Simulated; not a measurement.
**TiI2: scans of the energy surface**

The task, for TiI2: relax the cell, break the symmetry and see whether a relaxation comes back and disturb the structure and relax it again.

Method: DFT PBE+D3(BJ), scalar-relativistic, plane waves, PAW.

## (1) Starting point

It takes space group P-3m1 (No. 164, trigonal). Conventional cell: a = 3.860 Å, b = 3.860 Å, c = 7.617 Å, α = 90.00°, β = 90.00°, γ = 120.00°. Around Ti (site symmetry -3m) lie 6 I at 2.84 Å. I (site symmetry 3m) is surrounded by 3 Ti at 2.84 Å.

Coordinates:

```
CELL_PARAMETERS angstrom
3.86044 0.00000 0.00000
-1.93022 3.34324 0.00000
0.00000 0.00000 7.61704
ATOMIC_POSITIONS crystal
Ti 0.00000 0.00000 0.00000
I 0.33333 0.66667 0.23149
I 0.66667 0.33333 0.76851
```

The structure comes from the Materials Project (structure only).

## (2) A first look at the start

File input.yaml:

```yaml
crystal:
  lattice:
    - [3.8604399049, 0.0, 0.0]
    - [-1.9302199525, 3.3432390274, 0.0]
    - [0.0, 0.0, 7.617038]
  atoms:
    - { symbol: Ti, position: [0.0, 0.0, 0.0], spin: 1.0 }
    - { symbol: I, position: [0.33333333, 0.66666667, 0.231488] }
    - { symbol: I, position: [0.66666667, 0.33333333, 0.768512] }
basis:
  ecutwfc: 420
kpoints:
  mp_grid: { grid: [6, 6, 4] }
hamiltonian:
  xc: pbe
  dispersion: d3bj
scf:
  occupations: { method: gaussian, width: 0.1 }
  lower_state_search: "off"
output:
  forces: true
  stress: true
  eigenvalues: true
  populations: true
magnetization:
  spin_polarized: true
```

Command:

```bash
> dft run input.yaml --threads 1 --pin off --max-ram 2560MiB --backend cpu --events-out ev --progress --plain --runs-dir out
```

Log (excerpt; [...] marks lines left out):

```text
Warning: RAYON_NUM_THREADS=1 ignored (pool sized by the plan → 1); use --threads N
[...]
Pseudopotentials: kind: paw
Pseudopotential: Ti, paw, valence charge 12, recommended cutoff 420 eV (normal), Ti.paw
Pseudopotential: I, paw, valence charge 17, recommended cutoff 420 eV (normal), I.paw
Functional definition: PBE
[...]
Crystal: 3 atoms, lattice volume = 98.308 Å³
Basis set: ecut = 420 eV, 1933 PW (Γ), exchange–correlation on 54×54×108 points (8 copies of the dense FFT grid, shifted against one another)
Bands: 29, of which v1, the nominal top of the filled ones, is band 23 counted from 1 (22 counted from 0)
Symmetry: 12 space group operations
Space group: P-3m1 (ITA 164), of the structure as read, at distance tolerance 4.6e-5 Å
Magnetic group: BNS 164.85 (UNI 1315), of the structure as read, at distance tolerance 4.6e-5 Å
k-points: 24 of 144
[...]
Starting moments: Σ|m| = 1 μB on 1 of 3 sites
[...]
SCF iter   1: F=—  HF=-17533.188057 eV  |F-HF|=—  |Δ(HF+E_count)|=         —  Δρ=8.09e-2 (↑8.09e-2 ↓6.08e-2)  dr2=5.63e1  dr2_m=1.40e-1  M=1.260 μB ∫|m|=1.630 μB  β_m=1.00  ethr=3.10e-3  ⟨swp⟩=6.6  Hψ=6830  notcnv=0
[...]
spin=Collinear: Kerker preconditioning applied to the charge; magnetization (m = ρ↑ − ρ↓) channel mixes plain (no charge-response kernel on spin).
[...]
spin-set hold released at iteration 6 (site moments contracting): the magnetisation degrees of freedom join the quasi-Newton model from the next iteration; the mixer history was flushed
[...]
SCF iter  17: F=-17528.511193 eV  HF=-17528.511193 eV  |F-HF|=5.06e-9  |Δ(HF+E_count)|=   2.04e-8  Δρ=9.24e-7 (↑9.24e-7 ↓8.01e-7)  dr2=2.64e-9  dr2_m=1.18e-10  M=1.808 μB ∫|m|=1.870 μB  ethr=7.40e-11  ⟨swp⟩=2.2  Hψ=4566  notcnv=0
[...]
SCF converged after 17 iterations
Magnetization: 1.8081 μB (23.9040 up, 22.0960 down)
Absolute magnetization: 1.8723 μB (∫|ρ↑−ρ↓|, with the PAW one-centre terms)
Spin contamination: 0.0109 ħ² per cell (⟨S²⟩ above its minimum at these occupations)
Per-site moments (μB) at R_I (Å): [(1.399337056229877, 1.172307740972142), (0.0021631830184683154, 1.172307740972142), (0.0021631830184684242, 1.172307740972142)]
Free energy (F): -17528.511193 eV
[...]
E sigma→0 (E₀):  -17528.501865 eV
Entropy (-TS):   -0.018655 eV (-6.218 meV/atom)
Fermi energy:    8.871406 eV
[...]
--- Forces (eV/Å), atoms counted from 1 ---
  atom   1  Ti    -0.00000000     0.00000000     0.00000000
  atom   2  I     -0.00000000    -0.00000000     0.08031738
  atom   3  I      0.00000000     0.00000000    -0.08031738
[...]
--- Stress (GPa, compression-positive) ---
        0.878688      -0.000000      -0.000000
       -0.000000       0.878688      -0.000000
       -0.000000      -0.000000      -0.921520
  P = ⅓ Tr σ = 0.2786 GPa (2.786 kbar)
--- Band table (eV; the first three rows and the last of 48) ---
[...]
--- Löwdin populations: 3 sites ---
  site symbol       q [e]    m [muB]
     0     Ti     11.4980     1.7731
     1      I     17.1528    -0.0134
     2      I     17.1528    -0.0134
  spilling = 0.004271 (of n_electrons = 46.000000)
```

Wall time 29 s (1 thread of Arm Neoverse N1, shared host); peak memory 0.44 GiB.

By site:

```csv
atom,moment in the atom's sphere (μB),Löwdin electrons
Ti1,1.40,11.50
I2,0.00,17.15
I3,0.00,17.15
```

The Löwdin counts miss 0.20 of the 46 electrons, which the atomic orbitals do not span, so they are no charges.

From the probe: pressure 0.3 GPa, largest force 0.08 eV/Å, gap on this mesh none (metal). By this gap the next run takes a mesh of 12×12×6.

## (3) The relaxation

File input.yaml:

```yaml
crystal:
  lattice:
    - [3.8604399049, 0.0, 0.0]
    - [-1.9302199525, 3.3432390274, 0.0]
    - [0.0, 0.0, 7.617038]
  atoms:
    - { symbol: Ti, position: [0.0, 0.0, 0.0], spin: 1.54 }
    - { symbol: I, position: [0.33333333, 0.66666667, 0.231488] }
    - { symbol: I, position: [0.66666667, 0.33333333, 0.768512] }
basis:
  ecutwfc: 420
kpoints:
  mp_grid: { grid: [12, 12, 6] }
hamiltonian:
  xc: pbe
  dispersion: d3bj
scf:
  occupations: { method: gaussian, width: 0.1 }
output:
  forces: true
  stress: true
  eigenvalues: true
  populations: true
magnetization:
  spin_polarized: true
relax:
  adjacent_minimum: "off"
  f_tol: 0.005
  max_steps: 80
  cell: { stress_tol: 0.05 }
```

Command:

```bash
> dft run input.yaml --threads 1 --pin off --max-ram 2560MiB --backend cpu --events-out ev --progress --plain --runs-dir out
```

Log:

```text
Warning: RAYON_NUM_THREADS=1 ignored (pool sized by the plan → 1); use --threads N
Engine: dft, aarch64-unknown-linux-gnu
[... 4 set-up lines as earlier in the session ...]
  parameter kappa = 0.804
  parameter beta = 0.06672455060314922
  exchange = pbe_x(kappa = kappa, mu = beta*pi^2/3)
  correlation = pbe_c(beta = beta)
Crystal: 3 atoms, lattice volume = 98.308 Å³
Basis set: ecut = 420 eV, 1933 PW (Γ), exchange–correlation on 54×54×108 points (8 copies of the dense FFT grid, shifted against one another)
Bands: 29, of which v1, the nominal top of the filled ones, is band 23 counted from 1 (22 counted from 0)
[... 2 set-up lines as earlier in the session ...]
Magnetic group: BNS 164.85 (UNI 1315), of the structure as read, at distance tolerance 4.6e-5 Å
k-points: 100 of 864
Non-local potential: Ti, projectors of the file, l = 0: 3, l = 1: 2, l = 2: 3, l = 3: 1
Non-local potential: I, projectors of the file, l = 0: 2, l = 1: 2, l = 2: 2, l = 3: 2
PAW form: soft (Blöchl's): semilocal exchange-correlation on the pseudo side does not see the compensation charge
PAW one-centre angular grid: Ti, 590 points (default); XC on 64 Gauss nodes
PAW one-centre angular grid: I, 590 points (default); XC on 64 Gauss nodes
Initial density: superposition of atomic densities (chi_scale 0.1, normalization cell, long waves kept (reshape's long-wave potential 0.15 eV rms))
Starting moments: Σ|m| = 1.54 μB on 1 of 3 sites
Initial wavefunctions: pseudopotential atomic-orbital guess
Functional: x = pbe(κ = 0.804, μ = 0.2195149727645171), c = pbe(β = 0.06672455060314922)
SCF iter   1: F=—  HF=-17529.422858 eV  |F-HF|=—  |Δ(HF+E_count)|=         —  Δρ=3.67e-2 (↑3.67e-2 ↓2.82e-2)  dr2=1.35e1  dr2_m=6.84e-2  M=1.627 μB ∫|m|=1.701 μB  β_m=0.30  ethr=3.10e-3  ⟨swp⟩=6.5  Hψ=28387  notcnv=0
Mixer restart at iter 1: flushing history
preconditioner: auto → Kerker (q_TF=auto, 2.404 Å⁻¹)  [metal: Δε(μ)=0.003 eV  Ē_g=7.689 eV  σ=0.100 eV  W_gap=0.02  n_scr=22 (ndim 8)  ℏωp=15.9 eV  f_vac=0.137  D(μ)=6.06/eV (n_scr^D=56)]
spin=Collinear: Kerker preconditioning applied to the charge; magnetization (m = ρ↑ − ρ↓) channel mixes plain (no charge-response kernel on spin).
SCF iter   2: F=—  HF=-17529.483453 eV  |F-HF|=—  |Δ(HF+E_count)|=   6.06e-2  Δρ=2.21e-2 (↑2.21e-2 ↓1.88e-2)  dr2=7.29e0  dr2_m=2.88e-2  M=1.643 μB ∫|m|=1.710 μB  β_m=0.55  ethr=3.10e-3  ⟨swp⟩=3.7  Hψ=12620  notcnv=0  defer=194
SCF iter   3: F=—  HF=-17528.635287 eV  |F-HF|=—  |Δ(HF+E_count)|=   8.48e-1  Δρ=6.87e-3 (↑6.87e-3 ↓5.19e-3)  dr2=1.04e0  dr2_m=2.95e-3  M=1.792 μB ∫|m|=1.843 μB  β_m=0.69  ethr=3.10e-3  ⟨swp⟩=4.7  Hψ=13192  notcnv=0  defer=192
SCF iter   4: F=—  HF=-17528.515786 eV  |F-HF|=—  |Δ(HF+E_count)|=   1.20e-1  Δρ=3.76e-3 (↑3.29e-3 ↓3.76e-3)  dr2=1.74e-1  dr2_m=4.17e-4  M=1.873 μB ∫|m|=1.930 μB  β_m=0.84  ethr=2.26e-3  ⟨swp⟩=2.5  Hψ=8423  notcnv=0  defer=196
SCF iter   5: F=—  HF=-17528.502965 eV  |F-HF|=—  |Δ(HF+E_count)|=         —  Δρ=3.10e-3 (↑3.10e-3 ↓1.21e-3)  dr2=4.90e-2  dr2_m=1.75e-3  M=1.909 μB ∫|m|=1.976 μB  β_m=0.84  ethr=3.78e-4  ⟨swp⟩=2.4  Hψ=8459  notcnv=0  defer=195
Mixer restart at iter 5: flushing history
SCF iter   6: F=—  HF=-17528.513733 eV  |F-HF|=—  |Δ(HF+E_count)|=   1.08e-2  Δρ=9.90e-4 (↑9.90e-4 ↓9.10e-4)  dr2=2.63e-2  dr2_m=7.78e-5  M=1.904 μB ∫|m|=1.968 μB  β_m=0.92  ethr=1.07e-4  ⟨swp⟩=2.0  Hψ=8728  notcnv=0  defer=195
SCF iter   7: F=—  HF=-17528.514018 eV  |F-HF|=—  |Δ(HF+E_count)|=   2.85e-4  Δρ=7.48e-4 (↑7.48e-4 ↓5.71e-4)  dr2=1.28e-2  dr2_m=4.31e-5  M=1.910 μB ∫|m|=1.974 μB  β_m=0.96  ethr=5.71e-5  ⟨swp⟩=2.0  Hψ=6516  notcnv=0  defer=195
SCF iter   8: F=—  HF=-17528.515170 eV  |F-HF|=—  |Δ(HF+E_count)|=   1.15e-3  Δρ=1.08e-3 (↑1.08e-3 ↓2.91e-4)  dr2=2.24e-3  dr2_m=2.38e-4  M=1.894 μB ∫|m|=1.957 μB  β_m=0.98  ethr=2.77e-5  ⟨swp⟩=2.0  Hψ=7904  notcnv=0  defer=195
SCF iter   9: F=—  HF=-17528.514867 eV  |F-HF|=—  |Δ(HF+E_count)|=   3.03e-4  Δρ=5.03e-4 (↑5.03e-4 ↓1.40e-4)  dr2=5.58e-4  dr2_m=5.32e-5  M=1.900 μB ∫|m|=1.963 μB  β_m=0.93  ethr=4.87e-6  ⟨swp⟩=2.0  Hψ=10821  notcnv=0  defer=195
SCF iter  10: F=—  HF=-17528.515024 eV  |F-HF|=—  |Δ(HF+E_count)|=   1.58e-4  Δρ=1.66e-4 (↑1.66e-4 ↓4.72e-5)  dr2=6.38e-5  dr2_m=6.52e-6  M=1.899 μB ∫|m|=1.962 μB  β_m=0.90  ethr=1.21e-6  ⟨swp⟩=2.0  Hψ=8042  notcnv=0  defer=195
SCF iter  11: F=—  HF=-17528.515044 eV  |F-HF|=—  |Δ(HF+E_count)|=   1.92e-5  Δρ=2.91e-5 (↑2.91e-5 ↓1.42e-5)  dr2=2.22e-6  dr2_m=1.64e-7  M=1.899 μB ∫|m|=1.961 μB  β_m=0.95  ethr=1.39e-7  ⟨swp⟩=2.0  Hψ=7519  notcnv=0  defer=195
SCF iter  12: F=—  HF=-17528.515047 eV  |F-HF|=—  |Δ(HF+E_count)|=   3.11e-6  Δρ=6.39e-6 (↑6.39e-6 ↓3.96e-6)  dr2=1.42e-7  dr2_m=5.99e-9  M=1.898 μB ∫|m|=1.961 μB  β_m=0.97  ethr=4.83e-9  ⟨swp⟩=2.0  Hψ=10083  notcnv=0  defer=195
iter 13 did not close the SCF: its close was put off until two iterations running show no level that it waits for move by more than its bar (scf_convergence_deferred on its scf_iter line)
SCF iter  13: F=-17528.515047 eV  HF=-17528.515047 eV  |F-HF|=4.47e-9  |Δ(HF+E_count)|=   1.52e-7  Δρ=2.23e-6 (↑2.23e-6 ↓1.15e-6)  dr2=1.36e-8  dr2_m=7.62e-10  M=1.899 μB ∫|m|=1.961 μB  β_m=0.99  ethr=2.17e-10  ⟨swp⟩=8.5  Hψ=28360  notcnv=0
iter 14 did not close the SCF: its close was put off until two iterations running show no level that it waits for move by more than its bar (scf_convergence_deferred on its scf_iter line)
SCF iter  14: F=-17528.515047 eV  HF=-17528.515047 eV  |F-HF|=1.01e-9  |Δ(HF+E_count)|=   9.71e-9  Δρ=6.73e-7 (↑6.73e-7 ↓5.01e-7)  dr2=1.66e-9  dr2_m=5.18e-11  M=1.899 μB ∫|m|=1.961 μB  β_m=0.99  ethr=2.96e-11  ⟨swp⟩=2.0  Hψ=18637  notcnv=0
SCF iter  15: F=-17528.515047 eV  HF=-17528.515047 eV  |F-HF|=2.26e-10  |Δ(HF+E_count)|=   1.54e-9  Δρ=5.45e-7 (↑5.45e-7 ↓2.77e-7)  dr2=7.90e-10  dr2_m=3.38e-11  M=1.899 μB ∫|m|=1.961 μB  ethr=3.62e-12  ⟨swp⟩=1.0  Hψ=16834  notcnv=0
SCF 1 converged in 15 iterations: F = -17528.515047 eV  dr2 = 7.90e-10
relax step   1: F+E_penalty+E_count = -17528.51504690 eV  Δ(F+E_penalty+E_count) = +0.000e0 eV  max|allowed force component| = 1.095e-1 eV/Å  Δτ_max = 0.0000 Å  P = +0.472 GPa  Ω = 98.308 Å³  (15 SCF iters, dr2 threshold 1.00e-7 eV, accepted)
[... from here on, the SCF cycles and remarks between the steps are left out ...]
relax step   2: F+E_penalty+E_count = -17528.55746515 eV  Δ(F+E_penalty+E_count) = -4.242e-2 eV  max|allowed force component| = 3.130e-2 eV/Å  Δτ_max = 0.0670 Å  P = -0.358 GPa  Ω = 97.365 Å³  energy of the carried Pulay correction = +1.076e-4 eV  (10 SCF iters, dr2 threshold 3.00e-7 eV, accepted)
relax step   3: F+E_penalty+E_count = -17528.58531752 eV  Δ(F+E_penalty+E_count) = -2.785e-2 eV  max|allowed force component| = 2.906e-2 eV/Å  Δτ_max = 0.0502 Å  P = -0.220 GPa  Ω = 94.696 Å³  energy of the carried Pulay correction = +4.180e-4 eV  (10 SCF iters, dr2 threshold 3.00e-7 eV, accepted)
relax step   4: F+E_penalty+E_count = -17528.57900710 eV  Δ(F+E_penalty+E_count) = +6.310e-3 eV  max|allowed force component| = 1.488e-1 eV/Å  Δτ_max = 0.0983 Å  P = +0.221 GPa  Ω = 89.851 Å³  energy of the carried Pulay correction = +1.004e-3 eV  (10 SCF iters, dr2 threshold 3.00e-7 eV, rejected (line search))
relax step   5: F+E_penalty+E_count = -17528.58890582 eV  Δ(F+E_penalty+E_count) = -3.588e-3 eV  max|allowed force component| = 1.052e-2 eV/Å  Δτ_max = 0.0275 Å  P = -0.057 GPa  Ω = 93.136 Å³  energy of the carried Pulay correction = +6.033e-4 eV  (15 SCF iters, accepted)
relax step   6: F+E_penalty+E_count = -17528.58915233 eV  Δ(F+E_penalty+E_count) = -2.465e-4 eV  max|allowed force component| = 6.284e-5 eV/Å  Δτ_max = 0.0078 Å  P = -0.007 GPa  Ω = 92.701 Å³  energy of the carried Pulay correction = +6.555e-4 eV  (9 SCF iters, dr2 threshold 1.71e-8 eV, accepted)
relax step   7: F+E_penalty+E_count = -17528.58852163 eV  Δ(F+E_penalty+E_count) = +6.307e-4 eV  max|allowed force component| = 3.166e-5 eV/Å  Δτ_max = 0.0000 Å  P = -0.009 GPa  Ω = 92.701 Å³  stress off target by 2.47e-2 GPa  SCF on the basis re-selected at this cell (its energy is not comparable with the rows above)  (10 SCF iters)
basis re-selected at this cell: Δ(F+E_penalty+E_count) = +6.307e-4 eV, ΔP = -0.002 GPa vs the last step (what re-selecting the basis moved, of the pressure what is left beyond the Pulay correction that the steps carried, after the strain that the cell walked since its last selection, with what the two solves' SCF thresholds leave and, on support functions, any second-order correction that the steps lacked; it is no measure of the basis error at this ecutwfc). The dense FFT grid was sized anew with the basis: this SCF ran on 27×27×48 points, the steps before it on 27×27×54, so part of this shift can come from that change (see relax.cell in the input reference). This SCF's stress stands 2.47e-2 GPa from its target on what of the cell is left free (relax.cell.stress_tol is 5.00e-2 GPa) and its largest allowed force component is 3.17e-5 eV/Å (relax.f_tol is 5.00e-3 eV/Å): within both
SCF converged after 10 iterations
Magnetization: 1.9985 μB (23.9993 up, 22.0007 down)
Absolute magnetization: 2.0853 μB (∫|ρ↑−ρ↓|, with the PAW one-centre terms)
Spin contamination: 0.0118 ħ² per cell (⟨S²⟩ above its minimum at these occupations)
Per-site moments (μB) at R_I (Å): [(1.5564032071677496, 1.1792643816688966), (-0.002585552152266619, 1.1792643816688968), (-0.002585552152266424, 1.1792643816688966)]
Free energy (F): -17528.588522 eV
Harris-Foulkes:  -17528.588522 eV  (|F-HF|=3.64e-12)
Internal energy: -17528.572190 eV  (E = F + TS)
E sigma→0 (E₀):  -17528.580356 eV
Entropy (-TS):   -0.016332 eV (-5.444 meV/atom)
Fermi energy:    9.622075 eV
--- Per-component energies (eV) ---
  E_band       = -911.248992
  E_kinetic    = 651.312403
  E_local      = -4984.595295  (includes V_loc(G=0)·N_el)
  E_nonlocal   = -168.465091
  E_hartree    = 2488.761098
  E_xc         = -353.374002
  E_vxc        = -378.925090  (∫ρ·V_xc dr)
  E_paw        = -10682.968931  (= ΣΔE_a)
  E_vpaw       = -1008.098272  (= ΣTr[D̂ρ^β])
  E_aug_tail   = 0.000118  (compensation charges beyond the density's cutoff)
  E_ewald      = -4478.062886
  E_disp       = -1.179604  (pairwise vdW)
  E_smearing   = -0.016332  (= −TS)
  E_closure    = 0.000000  (closes the sum)
  Σ components = -17528.588522   (vs F -17528.588522, Δ=0.00e0)
--- Forces (eV/Å), atoms counted from 1 ---
  atom   1  Ti     0.00000000    -0.00000000     0.00000000
  atom   2  I     -0.00000000     0.00000000     0.00003166
  atom   3  I      0.00000000    -0.00000000    -0.00003166
  max |Σ_I F_I| component: 2.89e-19 eV/Å
--- Stress (GPa, compression-positive) ---
       -0.001111      -0.000000      -0.000000
       -0.000000      -0.001111       0.000000
       -0.000000       0.000000      -0.024689
  P = ⅓ Tr σ = -0.0090 GPa (-0.090 kbar)
--- Band table (eV; the first three rows and the last of 200) ---
  k-point 0 ↑: bands = ["-48.3679", "-36.7665", "-36.7665", "-36.7661", "-36.7661", "-36.7617", "-36.7613", "-36.7589", "-36.7589", "-36.7588", "-36.7588", "-24.6997", "-24.6740", "-24.6740", "-5.3373", "-4.5356", "3.1046", "5.9784", "5.9784", "6.9922", "7.3141", "7.3141", "8.9682", "8.9682", "8.9943", "10.8682", "10.8682", "11.9753", "12.4951"]
[... 3 lines left out ...]
--- Relaxed structure (6 steps of the walk, 5 accepted, 1 SCFs on fresh bases) ---
  F+E_penalty+E_count = -17528.58852163 eV   max|allowed force component| = 3.166e-5 eV/Å   (the final SCF, on the basis selected at the relaxed cell)
  cell:  # Å, volume = 92.7013 Å³
    - [3.964665282734138, 2.964683575338093e-11, 9.450872687490626e-33]
    - [-1.9823326413927436, 3.4335008523351536, -1.7491833127966477e-33]
    - [1.8647526750123936e-32, 6.780918818226888e-33, 6.809919749920649]
  atoms:
    - { symbol: Ti, position: [-6.990104082756009e-34, 1.984231053529207e-34, -2.635549485807631e-82] }
    - { symbol: I, position: [0.3333333333333333, 0.6666666666666667, 0.25150087198465776] }
    - { symbol: I, position: [0.6666666666666665, 0.33333333333333337, 0.7484991280153424] }
--- Löwdin populations: 3 sites ---
  site symbol       q [e]    m [muB]
     0     Ti     11.4703     1.9741
     1      I     17.1746    -0.0243
     2      I     17.1746    -0.0243
  spilling = 0.003926 (of n_electrons = 46.000000)
```

Run time: 9.9 min. Hardware: 1 thread of Arm Neoverse N1, shared host; peak memory 0.71 GiB.

Relaxation path:

| step | energy from step 1 (eV/cell) | largest force component (eV/Å) | pressure (GPa) | volume (Å³) |
| --- | --- | --- | --- | --- |
| 1 | 0.0000 | 0.1095 | 0.47 | 98.31 |
| 2 | -0.0424 | 0.0313 | -0.36 | 97.37 |
| 3 | -0.0703 | 0.0291 | -0.22 | 94.70 |
| 4 | -0.0640 | 0.1488 | 0.22 | 89.85 |
| 5 | -0.0739 | 0.0105 | -0.06 | 93.14 |
| 6 | -0.0741 | 0.0001 | -0.01 | 92.70 |
| 7 | -0.0735 | 0.0000 | -0.01 | 92.70 |

Step 1 is the start. Step 7 repeats the geometry before it on a plane-wave basis chosen anew for that cell, so its energy need not be comparable with the rows above. Step 4 was tried and not accepted.

|  | before | after | change |
| --- | --- | --- | --- |
| a (Å) | 3.860 | 3.965 | +2.7 % |
| b (Å) | 3.860 | 3.965 | +2.7 % |
| c (Å) | 7.617 | 6.810 | -10.6 % |
| volume (Å³/atom) | 32.77 | 30.90 | -5.7 % |
| shortest distance (Å) | 2.842 | 2.859 | +0.6 % |
| space group (0.01 Å) | P-3m1 | P-3m1 | same |

Forces and stress were held to the start's 12 operations: a distortion of lower symmetry was not tested.

Site by site:

```csv
atom,moment in the atom's sphere (μB),Löwdin electrons
Ti1,1.56,11.47
I2,0.00,17.17
I3,0.00,17.17
```

The Löwdin counts miss 0.18 of the 46 electrons, which the atomic orbitals do not span, so they are no charges.

## (4) Zero of the scan

File input.yaml:

```yaml
crystal:
  lattice:
    - [3.9646652827, 0.0, 0.0]
    - [-1.9823326414, 3.4335008523, 0.0]
    - [0.0, 0.0, 6.8099197499]
  atoms:
    - { symbol: Ti, position: [0.0, 0.0, 0.0], spin: 1.71 }
    - { symbol: I, position: [0.3333333333, 0.6666666667, 0.251500872] }
    - { symbol: I, position: [0.6666666667, 0.3333333333, 0.748499128] }
basis:
  ecutwfc: 420
kpoints:
  mp_grid: { grid: [12, 12, 6] }
hamiltonian:
  xc: pbe
  dispersion: d3bj
scf:
  occupations: { method: gaussian, width: 0.15 }
output:
  forces: true
  stress: true
  eigenvalues: true
  populations: true
magnetization:
  spin_polarized: true
```

Command:

```bash
> dft run input.yaml --threads 1 --pin off --max-ram 2560MiB --backend cpu --events-out ev --progress --plain --runs-dir out
```

Log (excerpt; [...] marks lines left out):

```text
Warning: RAYON_NUM_THREADS=1 ignored (pool sized by the plan → 1); use --threads N
[...]
[... 4 set-up lines as earlier in the session ...]
[...]
Crystal: 3 atoms, lattice volume = 92.701 Å³
Basis set: ecut = 420 eV, 1823 PW (Γ), exchange–correlation on 54×54×96 points (8 copies of the dense FFT grid, shifted against one another)
Bands: 29, of which v1, the nominal top of the filled ones, is band 23 counted from 1 (22 counted from 0)
[... 1 set-up line as earlier in the session ...]
Space group: P-3m1 (ITA 164), of the structure as read, at distance tolerance 4.5e-5 Å
Magnetic group: BNS 164.85 (UNI 1315), of the structure as read, at distance tolerance 4.5e-5 Å
k-points: 100 of 864
[...]
Starting moments: Σ|m| = 1.71 μB on 1 of 3 sites
[...]
Per-site moments (μB) at R_I (Å): [(1.554952832385201, 1.179264381684676), (-0.0032951794983122184, 1.179264381684676), (-0.003295179498312276, 1.1792643816846764)]
Free energy (F): -17528.598755 eV
[...]
E sigma→0 (E₀):  -17528.580377 eV
Entropy (-TS):   -0.036755 eV (-12.252 meV/atom)
Fermi energy:    9.619062 eV
[...]
--- Forces (eV/Å), atoms counted from 1 ---
  atom   1  Ti     0.00000000     0.00000000    -0.00000000
  atom   2  I     -0.00000000     0.00000000    -0.00721651
  atom   3  I      0.00000000    -0.00000000     0.00721651
[...]
--- Stress (GPa, compression-positive) ---
        0.039206       0.000000      -0.000000
        0.000000       0.039206       0.000000
       -0.000000       0.000000      -0.068490
  P = ⅓ Tr σ = 0.0033 GPa (0.033 kbar)
--- Band table (eV; the first three rows and the last of 200) ---
[...]
--- Löwdin populations: 3 sites ---
  site symbol       q [e]    m [muB]
     0     Ti     11.4706     1.9709
     1      I     17.1744    -0.0253
     2      I     17.1744    -0.0253
  spilling = 0.003927 (of n_electrons = 46.000000)
```

It took 82 s on 1 thread of Arm Neoverse N1, shared host; peak memory 0.66 GiB.

Per atom:

```csv
atom,moment in the atom's sphere (μB),Löwdin electrons
Ti1,1.55,11.47
I2,0.00,17.17
I3,0.00,17.17
```

The Löwdin counts miss 0.18 of the 46 electrons, which the atomic orbitals do not span, so they are no charges.

The reference gives a free energy of -17528.5988 eV, pressure 0.00 GPa, largest force 0.007 eV/Å and gap on the mesh none (metal).

(Continued in part 2 of 2.)
